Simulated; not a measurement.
Crystal: KPbO3.

```
Pb K O
1.0
     4.36078    0.00000    0.00000
     0.00000    4.36078    0.00000
     0.00000    0.00000    4.36078
Pb K O
1 1 3
Direct
  0.50000 0.50000 0.50000
  0.00000 0.00000 0.00000
  0.00000 0.50000 0.50000
  0.50000 0.00000 0.50000
  0.50000 0.50000 0.00000
```

The cell comes from a database or a generator and needn't be the stable form of this composition.

* Program: an electronic-structure code
* Task: single point
* Functional: PBEsol
* Potentials or basis: built-in PAW
* Cutoff: 420 eV (not typed: the program's choice for these potentials)
* k mesh: 6 × 6 × 6
* Occupations: fermi-dirac, width 0.05 eV
* Spin: no spin polarisation

On this cell: pressure -4.2 GPa; largest force zero by symmetry; band gap on the k mesh none (metal or under the smearing width).

The same run follows on a disturbed copy (atoms moved at random, drawn with an rms of 0.05 Å):

```
Pb K O
1.0
     4.36078    0.00000    0.00000
     0.00000    4.36078    0.00000
     0.00000    0.00000    4.36078
Pb K O
1 1 3
Direct
  0.50275 0.49558 0.50778
  0.00069 0.99510 0.99315
  0.99970 0.49113 0.49987
  0.50336 0.99165 0.50087
  0.51337 0.49491 0.99606
```

Question: What changes?

Answer: The energy (extrapolated to zero smearing) moves by +4.1 meV/atom; pressure -4.1 GPa; largest force 0.669 eV/Å; band gap on the k mesh none (metal or under the smearing width).

Forces in eV/Å, atoms in the order of the input:
```
Pb  -0.169 -0.183 -0.621
K    0.001  0.001  0.071
O    0.211 -0.007 -0.020
O   -0.015  0.200 -0.021
O   -0.027 -0.012  0.591
```

Stress tensor (GPa, compression positive):
```
-4.18 -0.01  0.03
-0.01 -4.16 -0.02
 0.03 -0.02 -3.84
```

Caveats: an odd number of electrons without spin polarisation forces a metal; a magnetic or distorted state may lie lower; the PAW data sets come from PBE, with cores solved anew for the run's functional, which leaves a small shift of forces and pressure.

Of two timed runs behind this (PBEsol single point; inputs of 5 atoms), the shorter took 1.8 s of wall time and the longer 13 s, on one thread of Intel Xeon at 2.3 GHz. Launch command: `dft run input.yaml --threads 1 --pin off --max-ram 3584MiB --backend cpu --events-out ev --progress --plain --runs-dir out`. The hosts were shared, and the program was a development build.
